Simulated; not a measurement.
## Molecular dynamics of V2O3F3

Input:

```yaml
crystal:
  lattice:
    - [5.212552, 0.0, 0.0]
    - [-2.600123, 4.543589, 0.0]
    - [-0.062788, -0.070964, 13.171663]
  atoms:
    - { symbol: V, position: [0.0251902, 0.9836836, 0.5091672], spin: 1.5 }
    - { symbol: V, position: [0.0064336, 0.026627, 0.9930501], spin: 1.5 }
    - { symbol: V, position: [0.3493433, 0.7335234, 0.1677786], spin: 1.5 }
    - { symbol: V, position: [0.7071313, 0.3940963, 0.3319962], spin: 1.5 }
    - { symbol: V, position: [0.3497805, 0.6236213, 0.6676369], spin: 1.5 }
    - { symbol: V, position: [0.6423738, 0.3092532, 0.842093], spin: 1.5 }
    - { symbol: O, position: [0.0051058, 0.5755253, 0.2546218] }
    - { symbol: O, position: [0.0951549, 0.7634862, 0.5805165] }
    - { symbol: O, position: [0.3325747, 0.233507, 0.9179878] }
    - { symbol: O, position: [0.233905, 0.9119879, 0.0887832] }
    - { symbol: O, position: [0.5676777, 0.5651234, 0.7501619] }
    - { symbol: O, position: [0.7479769, 0.6617872, 0.4144851] }
    - { symbol: O, position: [0.5774472, 0.9968549, 0.2488618] }
    - { symbol: O, position: [0.2445659, 0.3346693, 0.5813699] }
    - { symbol: O, position: [0.7631769, 0.0949107, 0.9169874] }
    - { symbol: F, position: [0.425101, 0.4154966, 0.2454264] }
    - { symbol: F, position: [0.3228921, 0.0866293, 0.4069352] }
    - { symbol: F, position: [0.9923663, 0.4105504, 0.746119] }
    - { symbol: F, position: [0.0759634, 0.3319744, 0.0879849] }
    - { symbol: F, position: [0.4079675, 0.9851634, 0.7483617] }
    - { symbol: F, position: [0.9232881, 0.6668511, 0.9157459] }
    - { symbol: F, position: [0.6667677, 0.9202021, 0.5851815] }
    - { symbol: F, position: [0.6501932, 0.7375945, 0.0803368] }
    - { symbol: F, position: [0.8876281, 0.2368865, 0.4184132] }
magnetization:
  spin_polarized: true
basis:
  ecutwfc: 420.0
kpoints:
  mp_grid: { grid: [2, 2, 1] }
hamiltonian:
  xc: pbe
scf:
  occupations: { method: fermi_dirac, width: 0.05 }
  lower_state_search: "off"
md:
  timestep: 1
  n_steps: 330
  ensemble: nvt_langevin
  temperature: 650.0
  initial_velocities: maxwell_boltzmann
  seed: 294502
  friction: 0.05
```

Launched with:

```bash
$ dft run input.yaml --threads 2 --pin off --max-ram 5120MiB --backend cpu --events-out ev --progress --plain --runs-dir out
```

It starts from an unrelaxed structure (largest force component 1.38 eV/Å).

Output, in part (step lines):

```
md step     0: t =     0.00 fs  T =   622.9 K  F+E_penalty+E_count = -29871.15281612 eV  E_kin = 1.932437 eV  (35 SCF iters)
md step     1: t =     1.00 fs  T =   637.3 K  F+E_penalty+E_count = -29871.12443621 eV  E_kin = 1.977071 eV  (14 SCF iters)
md step     2: t =     2.00 fs  T =   689.6 K  F+E_penalty+E_count = -29871.08841313 eV  E_kin = 2.139347 eV  (14 SCF iters)
md step     3: t =     3.00 fs  T =   676.2 K  F+E_penalty+E_count = -29871.05047775 eV  E_kin = 2.097796 eV  (14 SCF iters)
md step     4: t =     4.00 fs  T =   615.5 K  F+E_penalty+E_count = -29871.01970274 eV  E_kin = 1.909296 eV  (20 SCF iters)
md step     5: t =     5.00 fs  T =   612.1 K  F+E_penalty+E_count = -29870.99185501 eV  E_kin = 1.898857 eV  (20 SCF iters)
md step     6: t =     6.00 fs  T =   566.0 K  F+E_penalty+E_count = -29870.95845120 eV  E_kin = 1.755803 eV  (21 SCF iters)
md step     7: t =     7.00 fs  T =   573.4 K  F+E_penalty+E_count = -29870.92079656 eV  E_kin = 1.778872 eV  (21 SCF iters)
[... lines left out ...]
md step   330: t =   330.00 fs  T =   478.9 K  F+E_penalty+E_count = -29870.05426778 eV  E_kin = 1.485723 eV  (23 SCF iters)
```

The steps, from the saved trajectory:

```json
{"time (fs)": "0", "T (K)": "623", "potential energy less start (eV)": "0.000"}
{"time (fs)": "11", "T (K)": "526", "potential energy less start (eV)": "0.499"}
{"time (fs)": "22", "T (K)": "503", "potential energy less start (eV)": "1.204"}
{"time (fs)": "33", "T (K)": "748", "potential energy less start (eV)": "0.964"}
{"time (fs)": "44", "T (K)": "468", "potential energy less start (eV)": "1.480"}
{"time (fs)": "55", "T (K)": "607", "potential energy less start (eV)": "1.456"}
{"time (fs)": "66", "T (K)": "645", "potential energy less start (eV)": "1.534"}
{"time (fs)": "77", "T (K)": "515", "potential energy less start (eV)": "1.562"}
{"time (fs)": "88", "T (K)": "661", "potential energy less start (eV)": "1.530"}
{"time (fs)": "99", "T (K)": "604", "potential energy less start (eV)": "1.458"}
{"time (fs)": "110", "T (K)": "805", "potential energy less start (eV)": "1.288"}
{"time (fs)": "121", "T (K)": "506", "potential energy less start (eV)": "1.442"}
{"time (fs)": "132", "T (K)": "672", "potential energy less start (eV)": "1.285"}
{"time (fs)": "143", "T (K)": "788", "potential energy less start (eV)": "1.267"}
{"time (fs)": "154", "T (K)": "590", "potential energy less start (eV)": "1.555"}
{"time (fs)": "165", "T (K)": "667", "potential energy less start (eV)": "1.489"}
{"time (fs)": "176", "T (K)": "585", "potential energy less start (eV)": "1.382"}
{"time (fs)": "187", "T (K)": "735", "potential energy less start (eV)": "1.001"}
{"time (fs)": "198", "T (K)": "623", "potential energy less start (eV)": "1.140"}
{"time (fs)": "209", "T (K)": "612", "potential energy less start (eV)": "1.382"}
{"time (fs)": "220", "T (K)": "554", "potential energy less start (eV)": "1.527"}
{"time (fs)": "231", "T (K)": "576", "potential energy less start (eV)": "1.542"}
{"time (fs)": "242", "T (K)": "591", "potential energy less start (eV)": "1.638"}
{"time (fs)": "253", "T (K)": "665", "potential energy less start (eV)": "1.471"}
{"time (fs)": "264", "T (K)": "605", "potential energy less start (eV)": "1.853"}
{"time (fs)": "275", "T (K)": "628", "potential energy less start (eV)": "1.742"}
{"time (fs)": "286", "T (K)": "609", "potential energy less start (eV)": "1.493"}
{"time (fs)": "297", "T (K)": "575", "potential energy less start (eV)": "1.429"}
{"time (fs)": "308", "T (K)": "522", "potential energy less start (eV)": "1.040"}
{"time (fs)": "319", "T (K)": "468", "potential energy less start (eV)": "1.243"}
{"time (fs)": "330", "T (K)": "479", "potential energy less start (eV)": "1.099"}
```

The run went to its last step. A run of 0.33 ps of so small a system gives no equilibrium averages. No Hubbard correction was used and the magnetic state wasn't searched. Limits of this set-up: coarse k mesh.

Mean squared displacements from the first frame to the last, about the centre of mass: V 0.03 Å², O 0.15 Å², F 0.12 Å².

Last frame:

```xyz
24
Lattice="5.2126 0.0000 0.0000 -2.6001 4.5436 0.0000 -0.0628 -0.0710 13.1717" Properties=species:S:1:pos:R:3
V -2.623 4.328 6.730
V 0.136 0.128 13.222
V -0.037 3.404 2.283
V 2.669 1.768 4.314
V 0.139 2.750 8.726
V 2.681 1.357 11.167
O -1.599 2.686 3.421
O -1.454 3.913 7.774
O 1.396 1.003 12.252
O -1.004 4.167 1.078
O 1.305 1.986 9.636
O 2.256 3.087 5.644
O 0.206 4.757 3.349
O -0.025 1.638 7.416
O 3.962 0.705 12.025
F 0.905 2.267 3.613
F 1.268 0.606 5.514
F 3.821 2.043 9.595
F -0.340 1.646 1.264
F -0.199 4.230 10.186
F 2.960 3.121 12.003
F 1.124 4.167 7.888
F 1.746 3.634 1.275
F 3.814 0.908 5.534
```

The run took 56 min on 2 threads of INTEL(R) XEON(R) PLATINUM 8581C CPU @ 2.10GHz (Emerald Rapids) (shared host), peak memory 1 GiB.
